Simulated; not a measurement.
# CO on a Zn(100) slab cut from the P6_3/mmc phase: a probe moved over the surface at fixed height, part 2 of 2

A grid of calculations on CO on a Zn(100) slab cut from the P6_3/mmc phase (12 atoms of substrate and one adsorbate in a 2 × 1 cell), to see where the energy is lowest and how it rises around there.

DFT PBE+D3(BJ), scalar-relativistic, plane waves, PAW.

## Step 7: Point (1/6, 4/10) of the map's two axes

input.yaml reads:

```yaml
crystal:
  lattice:
    - [5.2355063994, 0.0, 0.0]
    - [0.0, 4.8035765005, 0.0]
    - [0.0, 0.0, 24.1411144134]
  atoms:
    - { symbol: Zn, position: [0.0, 0.75, 0.1656924337] }
    - { symbol: Zn, position: [0.5, 0.75, 0.1656924337] }
    - { symbol: Zn, position: [0.25, 0.25, 0.196995059] }
    - { symbol: Zn, position: [0.75, 0.25, 0.196995059] }
    - { symbol: Zn, position: [0.25, 0.75, 0.2596003094] }
    - { symbol: Zn, position: [0.75, 0.75, 0.2596003094] }
    - { symbol: Zn, position: [0.0, 0.25, 0.2927454107] }
    - { symbol: Zn, position: [0.5, 0.25, 0.2927454107] }
    - { symbol: Zn, position: [0.0, 0.75, 0.3817525344] }
    - { symbol: Zn, position: [0.5, 0.75, 0.3817525344] }
    - { symbol: Zn, position: [0.25, 0.25, 0.3890091506] }
    - { symbol: Zn, position: [0.75, 0.25, 0.3890091506] }
    - { symbol: O, position: [0.3333333333, 0.65, 0.538132341] }
    - { symbol: C, position: [0.3333333333, 0.65, 0.5857689157] }
basis:
  ecutwfc: 420
kpoints:
  mp_grid: { grid: [5, 6, 1] }
hamiltonian:
  xc: pbe
  dispersion: d3bj
scf:
  occupations: { method: gaussian, width: 0.1 }
output:
  forces: true
  eigenvalues: true
  write_density: true
  write_potential: true
  elf: true
  volumetric_format: npy
efield:
  axis: 3
  dipole_correction: true
  ramp_width: 0.04
```

Started as:

```sh
> dft run input.yaml --threads 4 --pin off --max-ram 12288MiB --backend cpu --events-out ev --progress --plain --runs-dir out
```

What it wrote:

```text
[... 39 lines left out ...]
SCF 1 converged in 10 iterations: F = -40646.296024 eV  dr2 = 3.17e-8
WARN: The output density's exchange-correlation potential varies sharply where the density is thin. Do not read a vacuum level from v_tot or v_xc, or from such a field of the output density. On a cell that repeats whose density bears no net charge and no dipole along the vacuum's axis use v_es (v_loc + v_h of the components); under efield.dipole_correction with no amplitude use v_es + v_field, which holds any external_charges[].barrier, or the levels of the report's work_function block, which leave it out; under a non-zero efield.amplitude the vacuum is tilted and has no level; on a cell that repeats and bears such a dipole with no correction it is tilted too, and efield.dipole_correction with no amplitude gives each side of its ramp a level where efield: is served; in a cell that repeats whose density bears a net charge (total_charge, or a fill off its count) it is curved and has none; of a slab under crystal.periodic whose density bears no net charge use v_es, which has a level on each side, short of where the two are joined; of another it falls or rises all the way out and has none; of a slab beside external_charges read slab_vacuum_level instead, which it has where they leave it neutral. The grid or the basis barely resolves most such structure, and the values can differ between equally converged runs; as a rule a tighter scf.convergence.dr2_threshold does not remove it. Where the density itself ripples (under the LDA too) a higher basis.ecutwfc lessens it. The files hold the spikes' plane waves up to the density's cutoff. Files: v_tot_of_output_density and the like, and their columns of v_z.tsv (output.write_potential); v_xc_of_output_density and the like, and their columns of v_comp_z.tsv (output.write_potential_components). Measured: with its Gaussian average of σ = 0.25 Å subtracted twice, the exchange-correlation potential is over 0.1 eV at 3110 of the grid points where the equally averaged density (valence and model cores) is under 1e-3 e/Å³, and 1.81 eV at the most among them, at an averaged density of 9.7e-4 e/Å³. The input density's (outcome.potential() and, of a run that writes arrays, v_tot and v_xc) is over 0.1 eV, so measured, at 3116 points of its own thin density, 1.81 eV at the most. See output.write_potential in the manual, Limitations
SCF converged after 10 iterations
Free energy (F): -40646.296024 eV
Harris-Foulkes:  -40646.296024 eV  (|F-HF|=2.40e-8)
Internal energy: -40646.276685 eV  (E = F + TS)
E sigma→0 (E₀):  -40646.286355 eV
Entropy (-TS):   -0.019339 eV (-1.381 meV/atom)
Fermi energy:    0.666005 eV
Dipole field:    D = -0.005664 V/Å  (p = -0.019003 e·Å, saw-weighted, corrected)
Work function:   Φ+ = 4.3685 eV   Φ− = 4.2318 eV
Levels:          The Fermi level and band energies are counted from a zero that moves with the ramp; work functions are not
--- Per-component energies (eV) ---
  E_band       = -964.629390
  E_kinetic    = 1817.494930
  E_local      = -163362.575531  (includes V_loc(G=0)·N_el)
  E_nonlocal   = 7405.872948
  E_hartree    = 79345.347241
  E_xc         = -1763.478241
  E_vxc        = -769.495645  (∫ρ·V_xc dr)
  E_paw        = -22155.434005  (= ΣΔE_a)
  E_vpaw       = -4745.008124  (= ΣTr[D̂ρ^β])
  E_aug_tail   = -0.002028  (compensation charges beyond the density's cutoff)
  E_efield     = 0.000054  (sawtooth field / dipole correction)
  E_vefield    = -1.617579  (∫n·V_field dr)
  E_ewald      = 58069.920532
  E_disp       = -3.422585  (pairwise vdW)
  E_smearing   = -0.019339  (= −TS)
  E_closure    = 0.000000  (closes the sum)
  Σ components = -40646.296024   (vs F -40646.296024, Δ=0.00e0)
--- Forces (eV/Å), atoms counted from 1 ---
  atom   1  Zn    -0.00049046     0.00195652    -0.04919542
  atom   2  Zn     0.00050010     0.00124296    -0.04844635
  atom   3  Zn    -0.00051736    -0.00000081    -0.59529974
  atom   4  Zn     0.00045622    -0.00207653    -0.59566641
  atom   5  Zn    -0.00045715     0.00105970     0.96616154
  atom   6  Zn     0.00051432    -0.00001450     0.96754180
  atom   7  Zn    -0.00148302    -0.00156324    -0.13006140
  atom   8  Zn     0.00140522    -0.00104839    -0.13018407
  atom   9  Zn     0.00024919     0.00043833    -0.14375813
  atom  10  Zn    -0.00007079     0.00162522    -0.14300361
  atom  11  Zn    -0.00063336    -0.00312347    -0.03366394
  atom  12  Zn     0.00020554     0.00020043    -0.03338033
  atom  13  O      0.00052989     0.00174107     1.54571906
  atom  14  C     -0.00020877    -0.00044371    -1.57682519
  max |Σ_I F_I| component: 6.22e-5 eV/Å
--- Band table (eV; the first three rows and the last of 16) ---
  k-point 0: bands = ["-24.3014", "-9.4331", "-8.9219", "-7.8292", "-7.5156", "-7.3897", "-7.3545", "-7.3477", "-7.2822", "-7.2410", "-7.2220", "-7.2211", "-7.1217", "-7.1213", "-7.0806", "-6.9343", "-6.9311", "-6.9160", "-6.8973", "-6.8813", "-6.8580", "-6.8425", "-6.8240", "-6.7788", "-6.7529", "-6.7204", "-6.7195", "-6.6924", "-6.6519", "-6.6316", "-6.6227", "-6.6115", "-6.5834", "-6.5627", "-6.5341", "-6.5014", "-6.4905", "-6.4829", "-6.4789", "-6.4679", "-6.4485", "-6.4229", "-6.4080", "-6.3792", "-6.3753", "-6.3675", "-6.3620", "-6.3539", "-6.3226", "-6.2745", "-6.2409", "-6.2253", "-6.2076", "-6.1724", "-6.1348", "-6.1272", "-6.1118", "-6.1064", "-6.0538", "-6.0531", "-6.0426", "-6.0327", "-6.0224", "-5.9949", "-5.9651", "-5.9366", "-4.3925", "-4.0532", "-2.5733", "-2.5481", "-1.7714", "-1.3799", "-1.2701", "-1.1419", "-1.0836", "-0.2645", "0.1914", "0.8411", "1.5172", "1.7824", "2.1893", "2.6128", "2.6555", "2.7364", "3.4264", "4.0209", "4.1260", "4.2089", "4.4520", "4.5708", "4.7048", "4.8260", "4.8856"]
  k-point 1: bands = ["-24.3012", "-9.4313", "-8.7521", "-7.7178", "-7.4994", "-7.3805", "-7.3527", "-7.3431", "-7.2903", "-7.2557", "-7.2497", "-7.2335", "-7.0947", "-7.0927", "-7.0870", "-7.0326", "-6.9372", "-6.9304", "-6.9297", "-6.9043", "-6.9021", "-6.8648", "-6.8316", "-6.8137", "-6.8005", "-6.7890", "-6.7306", "-6.7103", "-6.7021", "-6.6756", "-6.5967", "-6.5891", "-6.5766", "-6.5414", "-6.5038", "-6.4957", "-6.4853", "-6.4735", "-6.4562", "-6.4243", "-6.3878", "-6.3616", "-6.3500", "-6.3415", "-6.3395", "-6.3373", "-6.2966", "-6.2738", "-6.2481", "-6.2469", "-6.2365", "-6.2192", "-6.2057", "-6.1627", "-6.1584", "-6.1413", "-6.1246", "-6.1156", "-6.0611", "-6.0496", "-6.0465", "-6.0263", "-6.0197", "-5.9824", "-5.9741", "-5.9488", "-4.3753", "-4.0056", "-3.4319", "-2.4123", "-2.3977", "-2.2092", "-1.1447", "-1.0409", "-1.0193", "0.3286", "0.7516", "1.0623", "1.4932", "1.8428", "2.2988", "2.3292", "2.5769", "2.6079", "2.6285", "3.5590", "3.5978", "4.0008", "4.3864", "4.7057", "4.7622", "4.8270", "4.8624"]
  k-point 2: bands = ["-24.3007", "-9.4279", "-8.2870", "-7.5446", "-7.4403", "-7.3746", "-7.3315", "-7.3275", "-7.3231", "-7.2534", "-7.2282", "-7.2111", "-7.1869", "-7.1270", "-7.0964", "-7.0700", "-7.0662", "-7.0247", "-6.9914", "-6.9589", "-6.9386", "-6.9274", "-6.8682", "-6.8336", "-6.8313", "-6.7725", "-6.7581", "-6.7492", "-6.6652", "-6.6109", "-6.5955", "-6.5483", "-6.5449", "-6.5111", "-6.4899", "-6.4587", "-6.4399", "-6.4264", "-6.3883", "-6.3724", "-6.3458", "-6.3320", "-6.3297", "-6.3168", "-6.3031", "-6.2931", "-6.2859", "-6.2632", "-6.2601", "-6.2084", "-6.1860", "-6.1644", "-6.1542", "-6.1414", "-6.1373", "-6.1101", "-6.1026", "-6.0734", "-6.0711", "-6.0465", "-6.0297", "-6.0055", "-5.9886", "-5.9333", "-5.9286", "-5.9209", "-5.1682", "-4.3408", "-3.9405", "-3.3235", "-1.9927", "-1.8629", "-1.3415", "-0.8113", "-0.7427", "-0.4155", "0.0875", "0.3764", "1.4616", "2.0963", "2.1530", "2.3597", "2.3873", "2.4038", "2.6565", "3.2177", "3.7873", "4.2209", "4.2301", "4.7684", "5.1839", "5.2752", "5.4790"]
  k-point 15: bands = ["-24.3009", "-9.4287", "-7.9385", "-7.4023", "-7.2245", "-7.1816", "-7.1739", "-7.1536", "-7.1188", "-7.0947", "-7.0600", "-7.0015", "-6.9888", "-6.9616", "-6.9574", "-6.9530", "-6.9284", "-6.9213", "-6.8777", "-6.8776", "-6.8553", "-6.8111", "-6.8073", "-6.7865", "-6.7620", "-6.7614", "-6.7532", "-6.7083", "-6.6768", "-6.6741", "-6.6349", "-6.6322", "-6.6288", "-6.5801", "-6.5771", "-6.5427", "-6.5283", "-6.5180", "-6.5142", "-6.4864", "-6.4828", "-6.4592", "-6.4470", "-6.4248", "-6.4208", "-6.3887", "-6.3584", "-6.3460", "-6.3202", "-6.3116", "-6.2966", "-6.2949", "-6.2678", "-6.2641", "-6.2504", "-6.2327", "-6.2284", "-6.2092", "-6.2070", "-6.1785", "-6.1645", "-6.1396", "-6.1348", "-6.1107", "-6.0859", "-5.9152", "-5.5368", "-4.6590", "-4.3406", "-3.2256", "-2.4893", "-2.2278", "-1.4059", "-1.2552", "-0.1560", "-0.0141", "1.1609", "1.3045", "1.9263", "2.3178", "2.4045", "2.6097", "2.8532", "3.0062", "3.2360", "3.3335", "3.9900", "4.3378", "4.6793", "4.8483", "5.2433", "5.6356", "5.7141"]
```

Wall time 41 s (4 threads of Arm Neoverse V2, shared host); peak memory 1.7 GiB.

From the log: work function 4.37 eV (top face), 4.23 eV (bottom face); dipole along +c -0.019 e·Å per cell.

Density in a lattice plane of the grid's cell (edges 5.24 and 24.14 Å, at 0.650 of the third edge), which holds O and C.

Ten even steps from '0' (0.00 e/Å³) to '9' (6.41 e/Å³):
```
000000
000000
000000
000000
000000
000000
000000
003000
009000
000000
000000
200200
000000
000000
021012
000000
300300
000000
000000
000000
```
Columns run along the first of these edges and rows up along the second, over one cell in 6 and 20 even steps from the bottom left corner. Atoms in the plane (fractional): O at (0.33, 0.54), C at (0.33, 0.59).

ELF in the same plane.

Values, 12 rows by 6 columns:
```
0.00 0.00 0.00 0.00 0.00 0.00
0.00 0.00 0.00 0.00 0.00 0.00
0.00 0.00 0.00 0.00 0.00 0.00
0.14 0.90 0.96 0.90 0.14 0.00
0.17 0.63 0.11 0.63 0.17 0.00
0.00 0.38 0.82 0.38 0.00 0.00
0.21 0.30 0.30 0.20 0.30 0.30
0.17 0.19 0.19 0.17 0.19 0.19
0.38 0.14 0.14 0.36 0.14 0.14
0.03 0.24 0.23 0.04 0.23 0.24
0.16 0.15 0.15 0.16 0.15 0.15
0.00 0.00 0.00 0.00 0.00 0.00
```
Columns run along the first of these edges and rows up along the second, over one cell in 6 and 12 even steps from the bottom left corner. Atoms in the plane (fractional): O at (0.33, 0.54), C at (0.33, 0.59).

Both are smooth fields of the valence electrons: close to the nuclei they are not physical.

Maxima of ELF outside the ion cores: 1.00 beside C, off the lines to its neighbours, 0.8 Å from C; 0.92 beside O, off the lines to its neighbours, 0.6 Å from O; 0.86 on the C–O line, 0.6 Å from C.

## Step 8: Grid point (1/6, 1/10) of the map's two axes

input.yaml: that of step 7 with these lines changed.

```diff
@@ -18,4 +18,4 @@
     - { symbol: Zn, position: [0.75, 0.25, 0.3890091506] }
-    - { symbol: O, position: [0.3333333333, 0.65, 0.538132341] }
-    - { symbol: C, position: [0.3333333333, 0.65, 0.5857689157] }
+    - { symbol: O, position: [0.3333333333, 0.35, 0.538132341] }
+    - { symbol: C, position: [0.3333333333, 0.35, 0.5857689157] }
 basis:
@@ -32,6 +32,2 @@
   eigenvalues: true
-  write_density: true
-  write_potential: true
-  elf: true
-  volumetric_format: npy
 efield:
```

Started as:

```sh
> dft run input.yaml --threads 4 --pin off --max-ram 12288MiB --backend cpu --events-out ev --progress --plain --runs-dir out
```

What it wrote (excerpt; [...] marks lines left out):

```text
[...]
SCF converged after 10 iterations
Free energy (F): -40646.292967 eV
[...]
E sigma→0 (E₀):  -40646.283503 eV
Entropy (-TS):   -0.018927 eV (-1.352 meV/atom)
Fermi energy:    0.682246 eV
Dipole field:    D = -0.003773 V/Å  (p = -0.012659 e·Å, saw-weighted, corrected)
Work function:   Φ+ = 4.3270 eV   Φ− = 4.2359 eV
Levels:          The Fermi level and band energies are counted from a zero that moves with the ramp; work functions are not
[...]
--- Forces (eV/Å), atoms counted from 1 ---
  atom   1  Zn    -0.00294867     0.00195541    -0.04951216
  atom   2  Zn     0.00299864     0.00119131    -0.04989653
  atom   3  Zn     0.00118837     0.00006517    -0.59407956
  atom   4  Zn    -0.00123420    -0.00210770    -0.59843246
  atom   5  Zn    -0.00038420     0.00112150     0.96914885
  atom   6  Zn     0.00050673     0.00002796     0.97218312
  atom   7  Zn    -0.00146024    -0.00161572    -0.13292751
  atom   8  Zn     0.00149283    -0.00109536    -0.12770598
[...]
--- Band table (eV; the first three rows and the last of 16) ---
[...]
```

It took 28 s on 4 threads of Arm Neoverse V2, shared host; peak memory 1.7 GiB.

Read from this run: work function 4.33 eV (top face), 4.24 eV (bottom face); dipole along +c -0.013 e·Å per cell.

## Step 9: Point (1/6, 3/10) of the map's two axes

input.yaml: that of step 8 with these lines changed.

```diff
@@ -18,4 +18,4 @@
     - { symbol: Zn, position: [0.75, 0.25, 0.3890091506] }
-    - { symbol: O, position: [0.3333333333, 0.35, 0.538132341] }
-    - { symbol: C, position: [0.3333333333, 0.35, 0.5857689157] }
+    - { symbol: O, position: [0.3333333333, 0.55, 0.538132341] }
+    - { symbol: C, position: [0.3333333333, 0.55, 0.5857689157] }
 basis:
```

Started as:

```sh
> dft run input.yaml --threads 4 --pin off --max-ram 12288MiB --backend cpu --events-out ev --progress --plain --runs-dir out
```

What it wrote (excerpt; [...] marks lines left out):

```text
[...]
SCF converged after 10 iterations
Free energy (F): -40646.295149 eV
[...]
E sigma→0 (E₀):  -40646.285534 eV
Entropy (-TS):   -0.019230 eV (-1.374 meV/atom)
Fermi energy:    0.669870 eV
Dipole field:    D = -0.005195 V/Å  (p = -0.017429 e·Å, saw-weighted, corrected)
Work function:   Φ+ = 4.3586 eV   Φ− = 4.2332 eV
Levels:          The Fermi level and band energies are counted from a zero that moves with the ramp; work functions are not
[...]
--- Forces (eV/Å), atoms counted from 1 ---
  atom   1  Zn    -0.00123985     0.00316998    -0.04932298
  atom   2  Zn     0.00126205     0.00199106    -0.04892549
  atom   3  Zn    -0.00002532     0.00002549    -0.59497504
  atom   4  Zn    -0.00003016    -0.00337640    -0.59648172
  atom   5  Zn    -0.00044725     0.00174940     0.96706428
  atom   6  Zn     0.00052546    -0.00000014     0.96891184
  atom   7  Zn    -0.00147720    -0.00255684    -0.13084143
  atom   8  Zn     0.00143459    -0.00172534    -0.12941155
[...]
--- Band table (eV; the first three rows and the last of 16) ---
[...]
```

It took 28 s on 4 threads of Arm Neoverse V2, shared host; peak memory 1.7 GiB.

Read from this run: work function 4.36 eV (top face), 4.23 eV (bottom face); dipole along +c -0.017 e·Å per cell.

## Step 10: Point (1/6, 5/10) of the map's two axes

input.yaml: that of step 9 with these lines changed.

```diff
@@ -18,4 +18,4 @@
     - { symbol: Zn, position: [0.75, 0.25, 0.3890091506] }
-    - { symbol: O, position: [0.3333333333, 0.55, 0.538132341] }
-    - { symbol: C, position: [0.3333333333, 0.55, 0.5857689157] }
+    - { symbol: O, position: [0.3333333333, 0.75, 0.538132341] }
+    - { symbol: C, position: [0.3333333333, 0.75, 0.5857689157] }
 basis:
```

Started as:

```sh
> dft run input.yaml --threads 4 --pin off --max-ram 12288MiB --backend cpu --events-out ev --progress --plain --runs-dir out
```

What it wrote (excerpt; [...] marks lines left out):

```text
Warning: RAYON_NUM_THREADS=4 ignored (pool sized by the plan → 4); use --threads N
[...]
Pseudopotentials: kind: paw
Pseudopotential: Zn, paw, valence charge 12, recommended cutoff 420 eV (normal), Zn.paw
Pseudopotential: O, paw, valence charge 6, recommended cutoff 420 eV (normal), O.paw
Pseudopotential: C, paw, valence charge 4, recommended cutoff 420 eV (normal), C.paw
Functional definition: PBE
[...]
Crystal: 14 atoms, lattice volume = 607.129 Å³
Basis set: ecut = 420 eV, 11833 PW (Γ), exchange–correlation on 72×72×324 points (8 copies of the dense FFT grid, shifted against one another)
Bands: 93, of which v1, the nominal top of the filled ones, is band 77 counted from 1 (76 counted from 0)
Symmetry: 2 space group operations
Space group: Pm (ITA 6), of the structure as read, at distance tolerance 8.5e-5 Å
k-points: 12 of 30 (time reversal used)
[...]
SCF converged after 10 iterations
Free energy (F): -40646.296339 eV
[...]
E sigma→0 (E₀):  -40646.286651 eV
Entropy (-TS):   -0.019377 eV (-1.384 meV/atom)
Fermi energy:    0.664780 eV
Dipole field:    D = -0.005811 V/Å  (p = -0.019496 e·Å, saw-weighted, corrected)
Work function:   Φ+ = 4.3716 eV   Φ− = 4.2313 eV
Levels:          The Fermi level and band energies are counted from a zero that moves with the ramp; work functions are not
[...]
--- Forces (eV/Å), atoms counted from 1 ---
  atom   1  Zn    -0.00020300     0.00000000    -0.04913890
  atom   2  Zn     0.00021167     0.00000000    -0.04825583
  atom   3  Zn    -0.00069542     0.00000000    -0.59541568
  atom   4  Zn     0.00063439     0.00000000    -0.59536776
  atom   5  Zn    -0.00045664     0.00000000     0.96582528
  atom   6  Zn     0.00050868     0.00000000     0.96703672
  atom   7  Zn    -0.00148791     0.00000000    -0.12976864
  atom   8  Zn     0.00139078     0.00000000    -0.13049699
[...]
--- Band table (eV; the first three rows and the last of 12) ---
[...]
```

Wall time 21 s (4 threads of Arm Neoverse V2, shared host); peak memory 1.5 GiB.

From the log: work function 4.37 eV (top face), 4.23 eV (bottom face); dipole along +c -0.019 e·Å per cell.

## Step 11: All points together

24 points were computed, 36 more follow by symmetry. Energies in meV, from the lowest computed point:

```
position of O13 along the second surface vector, from above Zn11 ↓, position of O13 along the first surface vector, from above Zn11 →   0/6   1/6   2/6   3/6   4/6   5/6
                                                                                                                                 9/10  3.53  3.67  3.95  4.08  3.95  3.67
                                                                                                                                 8/10  2.59  2.66  2.79  2.84  2.79  2.66
                                                                                                                                 7/10  1.50  1.49  1.46  1.44  1.46  1.49
                                                                                                                                 6/10  0.69  0.61  0.46  0.38  0.46  0.61
                                                                                                                                 5/10  0.39  0.30  0.10  0.00  0.10  0.30
                                                                                                                                 4/10  0.69  0.61  0.46  0.38  0.46  0.61
                                                                                                                                 3/10  1.50  1.49  1.46  1.44  1.46  1.49
                                                                                                                                 2/10  2.59  2.66  2.79  2.84  2.79  2.66
                                                                                                                                 1/10  3.53  3.67  3.95  4.08  3.95  3.67
                                                                                                                                 0/10  3.91  4.07  4.41  4.59  4.41  4.07
```

Geometry at the lowest point:

```xyz
14
Lattice="5.236 0.000 0.000 0.000 4.804 0.000 0.000 0.000 24.141" Properties=species:S:1:pos:R:3 pbc="T T T"
Zn    0.000    3.603    4.000
Zn    2.618    3.603    4.000
Zn    1.309    1.201    4.756
Zn    3.927    1.201    4.756
Zn    1.309    3.603    6.267
Zn    3.927    3.603    6.267
Zn    0.000    1.201    7.067
Zn    2.618    1.201    7.067
Zn    0.000    3.603    9.216
Zn    2.618    3.603    9.216
Zn    1.309    1.201    9.391
Zn    3.927    1.201    9.391
O     2.618    3.603   12.991
C     2.618    3.603   14.141
```

Energy (meV) at eleven even steps along the easiest path on the interpolated surface, from (3/6, 5/10) of the map's two axes: 0.00, 0.04, 0.13, 0.25, 0.35, 0.39, 0.36, 0.27, 0.15, 0.05, 0.00.

## Step 12: Results

The summary covers parts 1 to 2.

| quantity | value |
| --- | --- |
| lowest point | the top site over a surface Zn atom, (3/6, 5/10) of the map's two axes |
| highest computed point | (3/6, 0/10) of the map's two axes, 4.59 meV above the lowest |
| time for all points | 10 min on 4 threads, shared host |

What this shows: The lowest computed point is at the top site over a surface Zn atom, (3/6, 5/10) of the map's two axes. No other kind of well shows on this grid. The highest computed point, a bridge site between two Zn atoms, over a second-layer Zn atom, (3/6, 0/10) of the map's two axes, lies 4.59 meV above the lowest. On the interpolated surface the easiest way out of the lowest well to its copy in the next cell or period passes a barrier of about 0.39 meV. The host is rigid and the atom is kept to this plane, so wells and barriers of the map are not those of diffusion. Spin polarisation is off in the runs that give these values; a magnetic solution could lie lower.
